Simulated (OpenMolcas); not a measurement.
# Au⁶⁺ among point charges: CASSCF and CASPT2 levels and susceptibility

How does a field of 6 point charges split the states of Au⁶⁺, and what χT follows?

Method: state-averaged CASSCF and CASPT2, spin-orbit coupling by RASSI with atomic mean-field integrals. Code: OpenMolcas 26.06.

## 1. The system

```
Species                           : Au⁶⁺ (gold, Z = 79, 73 electrons)
Basis                             : ANO-RCC-VTZP [8s7p5d3f1g], 84 functions
Scalar Hamiltonian                : DKH2, point nucleus
Inactive shells                   : 1s 2s 2p 3s 3p 3d 4s 4p 4d 4f 5s 5p
Active space                      : 5 electrons in 5 orbitals (5d)
Some configurations of this space : 5d⁵
Orbitals                          : optimised for each spin and parity, averaged over all roots
```

Outer shells as boxes (Hund's rule):

5d5
```
5d [↑ ][↑ ][↑ ][↑ ][↑ ]
```

The ion sits among 6 point charges of -0.5 e arranged as an octahedron (Oh), 1.93 Å from the ion.

The work runs as a chain of OpenMolcas steps in one folder; each step below is one input file. Labels, J, g values, rates, χT and fits are worked out afterwards by a script from the matrices that RASSI stores. The input lists half of the charges; inversion (Group=XYZ) makes the rest.

## 2. GATEWAY and SEWARD: basis and integrals

Input file a.inp:

```
&GATEWAY
Coord
1

Au 0.0 0.0 0.0
Basis=ANO-RCC-VTZP
Group=XYZ
NoMove
AngMom=0.0 0.0 0.0
AMFI
XField
3 Angstrom 0
1.930000 0.000000 0.000000 -0.500000
0.000000 1.930000 0.000000 -0.500000
0.000000 0.000000 1.930000 -0.500000
&SEWARD
```

On the command line:

```
OMP_NUM_THREADS=1 MOLCAS_MEM=1689 MOLCAS_PROJECT=a pymolcas a.inp > a.log
```

The program printed:

```text
Basis set label: AU.ANO-RCC...8S7P5D3F1G.

      Electronic valence basis set:
      ------------------
      Associated Effective Charge  79.000000 au
      Associated Actual Charge     79.000000 au
      Nuclear Model: Point charge

      Shell  nPrim  nBasis  Cartesian Spherical Contaminant
         s      24       8        X
         p      21       7        X
         d      15       5                 X
         f      11       3                 X
         g       4       1                 X
                  Relativistic Douglas-Kroll-Hess integrals:
                    - DKH order of Hamiltonian: 2
                    - DKH order of Properties : 0
                  Atomic mean-field integrals
```

## 3. Reference wave functions, sextets of even parity, 1 root

Input file a.inp:

```
&RASSCF
FileOrb=start.orb
Symmetry=1
Spin=6
nActEl=5 0 0
Inactive=15 19
Ras2=5 0
CIRoot=1 1 1
SDav=1
CIMx=300
Iter=120 100
PrWF=0.3
OrbListing=Nothing
MaxOrb=0
>>> COPY $Project.JobIph JOB001
```

start.orb holds the contracted functions of the basis, ordered by shell, or the orbitals of the step before.

The program printed (excerpt; [...] marks lines left out):

```text
[...]
      Number of active orbitals                  5
[...]
      Spin quantum number                      2.5
[...]
      Active orbitals                            5   0
[...]
      Number of CSFs                             1
      Number of root(s) required                 1
[...]
      Convergence after  8 iterations
[...]
      Natural orbitals and occupation numbers for root  1
      sym 1:   1.000000   1.000000   1.000000   1.000000   1.000000
::    RASSCF root number  1 Total energy: -18989.88334695
```

## 4. CASSCF: quartets of even parity, 24 roots

Input file a.inp:

```
&RASSCF
FileOrb=start.orb
Symmetry=1
Spin=4
nActEl=5 0 0
Inactive=15 19
Ras2=5 0
CIRoot=24 24 1
SDav=24
CIMx=300
Iter=120 100
PrWF=0.3
OrbListing=Nothing
MaxOrb=0
>>> COPY $Project.JobIph JOB002
```

The program printed (excerpt; [...] marks lines left out):

```text
[...]
      Number of active orbitals                  5
[...]
      Spin quantum number                      1.5
[...]
      Active orbitals                            5   0
[...]
      Number of CSFs                            24
      Number of root(s) required                24
[...]
      Convergence after  7 iterations
[...]
      Natural orbitals and occupation numbers for root  1
      sym 1:   0.939632   1.055943   0.588728   1.407942   1.007754
      Natural orbitals and occupation numbers for root  2
      sym 1:   0.697001   1.297667   0.830351   1.172430   1.002551
      Natural orbitals and occupation numbers for root  3
      sym 1:   0.641438   1.346015   0.886152   1.012730   1.113666
::    RASSCF root number  1 Total energy: -18989.73937547
::    RASSCF root number  2 Total energy: -18989.73937547
::    RASSCF root number  3 Total energy: -18989.73937547
[...]
::    RASSCF root number 21 Total energy: -18989.64180183
::    RASSCF root number 22 Total energy: -18989.64109990
::    RASSCF root number 23 Total energy: -18989.64109990
::    RASSCF root number 24 Total energy: -18989.64109990
```

## 5. CASSCF: doublets of even parity, 75 roots

Input file a.inp:

```
&RASSCF
FileOrb=start.orb
Symmetry=1
Spin=2
nActEl=5 0 0
Inactive=15 19
Ras2=5 0
CIRoot=75 75 1
SDav=75
CIMx=300
Iter=120 100
PrWF=0.3
OrbListing=Nothing
MaxOrb=0
>>> COPY $Project.JobIph JOB003
```

The program printed (excerpt; [...] marks lines left out):

```text
[...]
      Number of active orbitals                  5
[...]
      Spin quantum number                      0.5
[...]
      Active orbitals                            5   0
[...]
      Number of CSFs                            75
      Number of root(s) required                75
[...]
      Convergence after  7 iterations
[...]
      Natural orbitals and occupation numbers for root  1
      sym 1:   0.695361   1.310469   0.682227   1.291112   1.020831
      Natural orbitals and occupation numbers for root  2
      sym 1:   1.290707   1.282384   0.714307   1.039079   0.673522
      Natural orbitals and occupation numbers for root  3
      sym 1:   0.690878   0.682661   1.302694   1.010944   1.312823
::    RASSCF root number  1 Total energy: -18989.67615518
::    RASSCF root number  2 Total energy: -18989.67615518
::    RASSCF root number  3 Total energy: -18989.67615518
[...]
::    RASSCF root number 27 Total energy: -18989.62651219
::    RASSCF root number 28 Total energy: -18989.62651219
::    RASSCF root number 29 Total energy: -18989.62624120
::    RASSCF root number 30 Total energy: -18989.62624120
```

## 6. RASSI: spin-orbit coupling between the states

Input file a.inp:

```
&RASSI
NrOfJobIphs=3 1 24 75
1
1 2 3 4 5 6 7 8 9 10 11 12 13 14 15 16 17 18 19 20 21 22 23 24
1 2 3 4 5 6 7 8 9 10 11 12 13 14 15 16 17 18 19 20 21 22 23 24 25 26 27
28 29 30 31 32 33 34 35 36 37 38 39 40 41 42 43 44 45 46 47 48 49 50 51
52 53 54 55 56 57 58 59 60 61 62 63 64 65 66 67 68 69 70 71 72 73 74 75
IphNames
JOB001
JOB002
JOB003
EJob
SpinOrbit
DIPRint=1.0
SOCoupling=1000.0
Subsets=2
Property=9
'ANGMOM' 1 'ANGMOM' 2 'ANGMOM' 3 'MLTPL  1' 1 'MLTPL  1' 2 'MLTPL  1' 3
'AMFI' 1 'AMFI' 2 'AMFI' 3
SOProperty=3
'ANGMOM' 1 'ANGMOM' 2 'ANGMOM' 3
```

On the command line:

```
OMP_NUM_THREADS=1 MOLCAS_MEM=1689 MOLCAS_PROJECT=a pymolcas a.inp > a.log
```

The program printed (excerpt; [...] marks lines left out):

```text
SPIN-FREE ENERGIES:
  (Shifted by EMIN (a.u.) =     -18989.8833469515)
 SF State       Relative EMIN(au)   Rel lowest level(eV)    D:o, cm**(-1)      L_eff
     1             0.0000000000        0.0000000000              0.0000         0.0
     2             0.1439714864        3.9176637246          31598.0889         3.9
     3             0.1439714864        3.9176637246          31598.0889         3.9
     4             0.1439714864        3.9176637246          31598.0889         3.9
     5             0.1452355226        3.9520599026          31875.5128         4.0
     6             0.1452355226        3.9520599026          31875.5128         4.0
     7             0.1452355226        3.9520599026          31875.5128         4.0
     8             0.1457270019        3.9654337351          31983.3800         4.0
     9             0.1457270019        3.9654337351          31983.3800         4.0
    10             0.1460639436        3.9746023870          32057.3302         4.0
[...]
Eigenvalues of complex Hamiltonian:
   -----------------------------------
  (Shifted by EMIN (a.u.) =     -18989.8833469515)
 SO State       Relative EMIN(au)   Rel lowest level(eV)    D:o, cm**(-1)     J-value
     1            -0.0332293728        0.0000000000              0.0000         2.0
     2            -0.0332293728        0.0000000000              0.0000         2.0
     3            -0.0329735300        0.0069618379             56.1510         1.9
     4            -0.0329735300        0.0069618380             56.1510         2.1
     5            -0.0329735300        0.0069618379             56.1510         1.7
     6            -0.0329735300        0.0069618380             56.1510         2.1
     7             0.0651104997        2.6759642554          21583.1073         2.0
     8             0.0651104997        2.6759642554          21583.1073         2.0
     9             0.0704489892        2.8212319531          22754.7703         1.7
    10             0.0704489892        2.8212319531          22754.7703         1.7
    11             0.0704489892        2.8212319536          22754.7703         2.2
[...]
```

These steps took 40 s in all on 1 thread of Arm Neoverse N1, shared host.

States without spin-orbit coupling:

```
state  degeneracy  E (cm-1)  free-ion L (%)
  6A1           1         0         S (100)
  4T1           3     31598          G (94)
  4T2           3     31876         G (100)
   4E           2     31983         G (100)
  4A1           1     32057         G (100)
  4T1           3     37913          P (94)
  4T2           3     39047          D (99)
   4E           2     39261         D (100)
  2T2           3     45473          I (95)
  2A2           1     45685          I (96)
  2T1           3     45729          I (97)
  2T2           3     45835          I (98)
   2E           2     45903         I (100)
  2A1           1     45985         I (100)
  2T2           3     51231          D (69)
   2E           2     52185          D (95)
  4A2           1     52982         F (100)
  4T1           3     53013         F (100)
  4T2           3     53167          F (99)
  2T1           3     53462          F (94)
  2A2           1     53739          F (96)
  2T2           3     54127          F (62)
  2T1           3     56369          H (82)
   2E           2     56428          H (61)
```

With spin-orbit coupling:

```json
{"E (cm-1)": "0.0", "Degeneracy": "2", "Label": "Γ7", "2S+1": "6", "g": "3.17 3.17 3.17"}
{"E (cm-1)": "56.2", "Degeneracy": "4", "Label": "Γ8", "2S+1": "6", "g": ""}
{"E (cm-1)": "21583", "Degeneracy": "2", "Label": "Γ7", "2S+1": "4", "g": "1.80 1.80 1.80"}
{"E (cm-1)": "22755", "Degeneracy": "4", "Label": "Γ8", "2S+1": "4", "g": ""}
{"E (cm-1)": "30726", "Degeneracy": "2", "Label": "Γ7", "2S+1": "4", "g": "3.35 3.35 3.35"}
{"E (cm-1)": "30899", "Degeneracy": "4", "Label": "Γ8", "2S+1": "4", "g": ""}
{"E (cm-1)": "31048", "Degeneracy": "2", "Label": "Γ6", "2S+1": "4", "g": "2.54 2.54 2.54"}
{"E (cm-1)": "31741", "Degeneracy": "4", "Label": "Γ8", "2S+1": "4", "g": ""}
{"E (cm-1)": "32493", "Degeneracy": "2", "Label": "Γ7", "2S+1": "4", "g": "4.28 4.28 4.28"}
{"E (cm-1)": "32666", "Degeneracy": "4", "Label": "Γ8", "2S+1": "4", "g": ""}
{"E (cm-1)": "32766", "Degeneracy": "2", "Label": "Γ6", "2S+1": "4", "g": "4.41 4.41 4.41"}
{"E (cm-1)": "33063", "Degeneracy": "4", "Label": "Γ8", "2S+1": "4", "g": ""}
{"E (cm-1)": "33769", "Degeneracy": "4", "Label": "Γ8", "2S+1": "4", "g": ""}
{"E (cm-1)": "34444", "Degeneracy": "4", "Label": "Γ8", "2S+1": "4", "g": ""}
{"E (cm-1)": "34635", "Degeneracy": "2", "Label": "Γ6", "2S+1": "4", "g": "4.08 4.08 4.08"}
{"E (cm-1)": "34771", "Degeneracy": "2", "Label": "Γ7", "2S+1": "4", "g": "1.97 1.97 1.97"}
{"E (cm-1)": "34778", "Degeneracy": "4", "Label": "Γ8", "2S+1": "4", "g": ""}
{"E (cm-1)": "37783", "Degeneracy": "2", "Label": "Γ6", "2S+1": "4", "g": "1.94 1.94 1.94"}
{"E (cm-1)": "42046", "Degeneracy": "2", "Label": "Γ6", "2S+1": "4", "g": "2.96 2.96 2.96"}
{"E (cm-1)": "42529", "Degeneracy": "4", "Label": "Γ8", "2S+1": "4", "g": ""}
{"E (cm-1)": "43271", "Degeneracy": "2", "Label": "Γ7", "2S+1": "4", "g": "3.46 3.46 3.46"}
{"E (cm-1)": "44945", "Degeneracy": "4", "Label": "Γ8", "2S+1": "4", "g": ""}
{"E (cm-1)": "45063", "Degeneracy": "2", "Label": "Γ7", "2S+1": "4", "g": "1.72 1.72 1.72"}
{"E (cm-1)": "47822", "Degeneracy": "4", "Label": "Γ8", "2S+1": "2", "g": ""}
```

The table of states holds 24 of 43 computed; the rest, higher up, is left out. Principal g values are given for doublets only; a zero marks a field direction without first-order Zeeman splitting.

Powder χT (cm³ K/mol): 1.10 at 2 K, 1.32 at 5 K, 1.70 at 10 K, 2.42 at 20 K, 3.53 at 50 K, 3.86 at 100 K, 3.93 at 150 K, 3.95 at 200 K, 3.96 at 250 K, 3.97 at 300 K.

A ligand-field fit to the states below 45000 cm-1 gives 10Dq = 1662 cm-1, B = 1032 cm-1 and C = 4332 cm-1 (C/B = 4.20), with a deviation of 38 cm-1.

(Continued in part 2 of 2.)
